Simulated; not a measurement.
# Ni (Fm-3m): fixed-spin-moment curve

A script is to give a fixed-spin-moment curve; the system is Ni (Fm-3m).

All numbers are computed with an electronic-structure code, driven from Python. Level of theory: DFT PBE, plane waves, PAW.

## (1) The system

The structure is cubic, space group Fm-3m (No. 225). Conventional cell: a = 3.524 Å, b = 3.524 Å, c = 3.524 Å, α = 90.00°, β = 90.00°, γ = 90.00°. Ni (site symmetry m-3m) is surrounded by 12 Ni at 2.49 Å.

The script holds or builds the structure itself.

## (2) The script

The input, ni.py:

```python
'''Energy of Ni against a locked total moment.'''

import warnings

import dft
import pandas as pd
from pymatgen.core import Lattice, Structure
from pymatgen.io.ase import AseAtomsAdaptor

SMEARING = 'Fermi-Dirac'


def main() -> None:
    warnings.simplefilter('ignore', dft.DeckWarning)

    pmg_structure = Structure(
        Lattice([(0.0, 1.761935, 1.761935), (1.761935, 0.0, 1.761935), (1.761935, 1.761935, 0.0)]),
        ['Ni'],
        [
            (0.0, 0.0, 0.0),
        ],
    )
    cell = dft.Crystal.from_ase(AseAtomsAdaptor.get_atoms(pmg_structure))

    model = (
        cell.calculation()
        .functional(dft.Functional.PBE)
        .basis(17 * dft.Ha)
        .kpoints(16)
        .occupations(SMEARING)
    )
    # a hard lock holds the total moment, with one Fermi level a spin
    rows = []
    for total in [0.0, 0.3, 0.6, 0.9, 1.2, 1.5, 1.8]:
        rep = model.spin('collinear', total=total, lock='hard').run().report
        up, down = rep['spin_fermi_energies_ev']
        rows.append((total, rep['free_energy_ev'], up - down, rep['absolute_magnetization_mub']))
    reference = rows[0][1]
    rows = [(m, 1000 * (e - reference), split, size) for m, e, split, size in rows]
    print(pd.DataFrame(rows, columns=['total muB', 'F - F(0) meV', 'EF up - down eV', 'absolute muB']).round(4).to_string(index=False))
    best = min(rows, key=lambda row: row[1])
    print(f'lowest at {best[0]} muB per cell, {best[1]:.1f} meV against the first point')


if __name__ == '__main__':
    main()
```

## (3) The input behind the calls

The package turns the script's settings into the engine's input (first run):

```yaml
crystal:
  lattice:
    - [0.0, 1.761935, 1.761935]
    - [1.761935, 0.0, 1.761935]
    - [1.761935, 1.761935, 0.0]
  atoms:
    - { symbol: Ni, position: [0.0, 0.0, 0.0] }
basis:
  ecutwfc: 462.593566181796
kpoints:
  mp_grid:
    grid: [16, 16, 16]
hamiltonian:
  xc: pbe
magnetization:
  spin_polarized: true
  initial_magnetization: 0.0
  spin_locking:
    lock_magnetization: hard
scf:
  occupations:
    method: fermi_dirac
```

## (4) Launch

Command:

```bash
> python ni.py
```

Log:

```text
RunWarning: this spin-polarised run has no starting moment large enough to seed its density, and nothing else in its deck makes the two spin channels differ, so an SCF from that start keeps the magnetisation at zero until it first converges, unless a state [...]
 total muB  F - F(0) meV  EF up - down eV  absolute muB
       0.0        0.0000           0.0000        0.0000
       0.3      -12.4786          -0.1582        0.3531
       0.6      -36.4981          -0.0257        0.6899
       0.9       10.3321           0.7549        0.9488
       1.2      197.0209           1.8432        1.2002
       1.5      556.3054           3.1367        1.5000
       1.8     1125.5770           4.6703        1.8000
lowest at 0.6 muB per cell, -36.5 meV against the first point
```

(Warnings from the package without file and line, shortened.)

It took 34 s on 1 thread of Arm Neoverse V1, shared host; peak memory 0.48 GiB.

## (5) Inputs of later runs

The engine's inputs for some of the other runs:

Run 3, against run 1:

```diff
@@ -17 +17 @@
-  initial_magnetization: 0.0
+  initial_magnetization: 0.6
```

Run 5, against run 1:

```diff
@@ -17 +17 @@
-  initial_magnetization: 0.0
+  initial_magnetization: 1.2
```

Run 7, against run 1:

```diff
@@ -17 +17 @@
-  initial_magnetization: 0.0
+  initial_magnetization: 1.8
```

## (6) What each run gave

From the records of these 7 runs:

```
run  total moment held (μB)  energy from run 3 (meV/atom)  moment (μB/cell)  SCF cycles  CPU time (s)
  1                     0.0                         36.50              0.00           7           6.2
  2                     0.3                         24.02              0.30          10           4.4
  3                     0.6                          0.00              0.60          10           4.5
  4                     0.9                         46.83              0.90          10           4.5
  5                     1.2                        233.52              1.20           9           4.3
  6                     1.5                        592.80              1.50          10           4.6
  7                     1.8                       1162.08              1.80          10           4.3
```

Energies are free energies F = E - TS of the smeared occupations. 

## (7) Results

| quantity | value |
| --- | --- |
| runs compared | 7 |
| range of energy | 1162.08 meV/atom |
| lowest point, total moment held (μB) | 0.6 |

In words: The lowest point lies at 0.6 μB a cell, 36.5 meV below the point at 0 μB; at 1.8 μB the energy is 1162 meV above the lowest. Notes:
- Only points where the Fermi levels of the two spins meet (minima, maxima and zero moment) are free solutions; a shallow minimum can lie between the points.
- The script silences the warnings on its input, which a real study should read.
